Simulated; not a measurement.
**CrB4 (Immm): a single-point run**

Aim: a sound single-point run of CrB4 (Immm). The structure is shown as the input types it.

Method: DFT PBE, scalar-relativistic, plane waves, PAW.

6 further runs of the same task are left out: 2 for a known fault of the program, 1 that didn't finish, 3 set aside as unsound or not needed. Runs told in other sessions of the task aren't counted.

**1. Starting point**

It takes space group Immm (No. 71, orthorhombic). Conventional cell: a = 2.859 Å, b = 4.761 Å, c = 5.495 Å, α = 90.00°, β = 90.00°, γ = 90.00°. Around Cr (site symmetry mmm) lie 12 B at 2.10 to 2.21 Å. B (site symmetry m) is surrounded by 4 B at 1.73 to 1.86 Å and 3 Cr at 2.10 to 2.21 Å.

As a file:

```cif
data_structure
_symmetry_space_group_name_H-M 'Immm'
_symmetry_Int_Tables_number 71
_cell_length_a 2.8594
_cell_length_b 4.7608
_cell_length_c 5.4945
_cell_angle_alpha 90.000
_cell_angle_beta 90.000
_cell_angle_gamma 90.000
_cell_volume 74.80
loop_
_atom_site_label
_atom_site_type_symbol
_atom_site_symmetry_multiplicity
_atom_site_Wyckoff_symbol
_atom_site_fract_x
_atom_site_fract_y
_atom_site_fract_z
_atom_site_occupancy
Cr1 Cr 2 a 0.00000 0.00000 0.00000 1
B1 B 8 l 0.00000 0.19562 0.65777 1
```

**2. Input and run**

input.yaml

```yaml
crystal:
  lattice:
    - [-1.429720104839, 2.380395760459, 2.7472749654]
    - [1.429720104839, -2.380395760459, 2.7472749654]
    - [1.429720104839, 2.380395760459, -2.7472749654]
  atoms:
    - { symbol: Cr, position: [3.258143355482e-20, -3.952902470155e-21, 3.653433602498e-20], spin: 2.0 }
    - { symbol: B, position: [0.8533850910141, 0.6577693019249, 0.1956157890892] }
    - { symbol: B, position: [0.1466149089859, 0.3422306980751, 0.8043842109108] }
    - { symbol: B, position: [0.5378464871643, 0.3422306980751, 0.1956157890892] }
    - { symbol: B, position: [0.4621535128357, 0.6577693019249, 0.8043842109108] }
basis:
  ecutwfc: 420
  ecutrho_ratio: 4
kpoints:
  mp_grid: { grid: [10, 10, 10] }
hamiltonian:
  xc: pbe
scf:
  occupations: { method: gaussian, width: 0.05 }
  max_iter: 3
output:
  forces: true
  stress: true
magnetization:
  spin_polarized: true
```

Started as:

```bash
$ dft run input.yaml --threads 4 --pin off --max-ram 8192MiB --backend cpu --events-out ev --progress --plain --runs-dir out
```

Output:

```text
Warning: RAYON_NUM_THREADS=4 ignored (pool sized by the plan → 4); use --threads N
Engine: dft, aarch64-unknown-linux-gnu
Pseudopotentials: kind: paw
Pseudopotential: Cr, paw, valence charge 14, recommended cutoff 420 eV (normal), Cr.paw
Pseudopotential: B, paw, valence charge 3, recommended cutoff 420 eV (normal), B.paw
Functional definition: PBE
  parameter kappa = 0.804
  parameter beta = 0.06672455060314922
  exchange = pbe_x(kappa = kappa, mu = beta*pi^2/3)
  correlation = pbe_c(beta = beta)
Crystal: 5 atoms, lattice volume = 37.399 Å³
Basis set: ecut = 420 eV, 743 PW (Γ), exchange–correlation on 54×54×54 points (8 copies of the dense FFT grid, shifted against one another)
Bands: 19, of which v1, the nominal top of the filled ones, is band 13 counted from 1 (12 counted from 0)
Symmetry: 8 space group operations
Space group: Immm (ITA 71), of the structure as read, at distance tolerance 3.3e-5 Å
Magnetic group: BNS 71.533 (UNI 631), of the structure as read, at distance tolerance 3.3e-5 Å
k-points: 171 of 1000
Non-local potential: Cr, projectors of the file, l = 0: 3, l = 1: 2, l = 2: 3, l = 3: 1
Non-local potential: B, projectors of the file, l = 0: 2, l = 1: 2, l = 2: 1
PAW form: soft (Blöchl's): semilocal exchange-correlation on the pseudo side does not see the compensation charge
PAW one-centre angular grid: Cr, 590 points (default); XC on 64 Gauss nodes
PAW one-centre angular grid: B, 110 points (default); XC on 64 Gauss nodes
Initial density: superposition of atomic densities (chi_scale 0.1, normalization cell)
Starting moments: Σ|m| = 2 μB on 1 of 5 sites
Initial wavefunctions: pseudopotential atomic-orbital guess
Functional: x = pbe(κ = 0.804, μ = 0.2195149727645171), c = pbe(β = 0.06672455060314922)
SCF iter   1: F=—  HF=-4009.404153 eV  |F-HF|=—  |Δ(HF+E_count)|=         —  Δρ=1.95e-1 (↑1.95e-1 ↓6.22e-2)  dr2=2.58e1  dr2_m=2.25e0  M=0.044 μB ∫|m|=0.284 μB  β_m=0.30  ethr=3.10e-3  ⟨swp⟩=1.0  Hψ=37359  notcnv=0
Mixer restart at iter 1: flushing history
preconditioner: auto → Kerker (q_TF=auto, 2.568 Å⁻¹)  [metal: Δε(μ)=0.004 eV  Ē_g=10.382 eV  σ=0.050 eV  W_gap=0.04  n_scr=14 (ndim 8)  ℏωp=25.8 eV  f_vac=0.000  D(μ)=0.68/eV (n_scr^D=4)]
spin=Collinear: Kerker preconditioning applied to the charge; magnetization (m = ρ↑ − ρ↓) channel mixes plain (no charge-response kernel on spin).
SCF iter   2: F=—  HF=-4004.418085 eV  |F-HF|=—  |Δ(HF+E_count)|=    4.99e0  Δρ=1.03e-1 (↑1.03e-1 ↓3.98e-2)  dr2=5.37e0  dr2_m=1.18e0  M=0.041 μB ∫|m|=0.197 μB  β_m=0.43  ethr=3.10e-3  ⟨swp⟩=5.7  Hψ=56709  notcnv=0
SCF iter   3: F=—  HF=-4002.480462 eV  |F-HF|=—  |Δ(HF+E_count)|=    1.94e0  Δρ=3.82e-2 (↑2.20e-2 ↓3.82e-2)  dr2=3.41e-1  dr2_m=2.01e-1  M=0.031 μB ∫|m|=0.127 μB  β_m=0.70  ethr=3.10e-3  ⟨swp⟩=1.0  Hψ=21701  notcnv=0
Error: did not converge after 3 iterations: dr2 = 3.41e-1 (threshold 1.00e-7), under the density mixer `msr1`, which `scf.mixing.algorithm: auto` chose by the deck's other keys (type `scf.mixing.algorithm: msr1` to keep it); raise `scf.max_iter`, which need not help a stalled SCF, or adjust the mixing (`scf.mixing`) or, under a smearing, its width (`scf.occupations.width`, in either direction: another width is another result); this SCF holds its density and magnetisation to the symmetry operations that it keeps, and cannot end on a state that breaks one of them: if the state sought breaks one, re-run with `crystal.symmetry.detect: false`, without `crystal.symmetry.time_reversal: true`, on a non-collinear deck whose state breaks time reversal, with `crystal.symmetry.time_reversal: false` beside it (there exact exchange or a DFT+U term alone can polarise the run; a magnetic state wants starting moments), where the deck allows it (that run may end on another state, and need not converge either); the iterations of this SCF solved its open shells (`scf.mixing.spin_hold`): under `scf.lower_state_search: off` none does, but the run then seeks no lower state either and can end higher; this run sums exchange and correlation on more points than the dense box has (`basis.xc_grid`), where a deck that converges on the dense box may not converge: try another level (where the key is left out runs that use forces, runs that use the stress, dielectric runs by a finite field, finite-displacement phonons, runs of phonons.displacement_patterns under a GGA or a meta-GGA, phonons by method: dfpt, dielectric runs by the response, runs on support functions, runs on PAW files under a meta-GGA or a hybrid on one, runs at kind: all_electron or under a hybrid on a GGA, runs under a text's formulas of a gradient, and runs on PAW files that evaluate rPW86 or Becke's exchange or LYP's correlation can take a finer level, which can go by the root key accuracy; a number is taken as typed), or, where it is served, `1`, the dense box, on which forces and the stress change with where the atoms sit on the grid; a lower level also moves a field's Born charges, by the response (dielectric, § Limitations, in the input reference) or by a finite field; under a meta-GGA, try another mixer (`scf.mixing.algorithm: anderson` or `broyden`); mind that the stability of the state on which such a run converges can go unchecked at the default of `scf.lower_state_search`; see `basis.xc_grid`, Limitations — the other mixer that `auto` picks from is left to try (`scf.mixing.algorithm: broyden`); it can need more iterations, either can converge an SCF that the other leaves open, and the two can end on different states; the input reference at `scf.mixing.algorithm` says more, and from which start to try it
```

It took 3.4 s on 4 threads of Arm Neoverse V1, shared host; peak memory 0.45 GiB.

**3. Reading the log**

The SCF did not converge in 3 cycles. The density residual dr2 fell from 25.8 to 0.341 eV (threshold 1.0e-7) and was still falling. Its last energy is not a result.

In the input, scf.max_iter is 3. The limit on iterations ended the loop before it was done.

The cure: raise the limit on cycles or leave it at its default.

**4. What came out**

| quantity | value |
| --- | --- |
| ending | not converged, 3 SCF cycles |
| cause | too low a cap on iterations |

In words: The run has to be repeated with the fault mended.
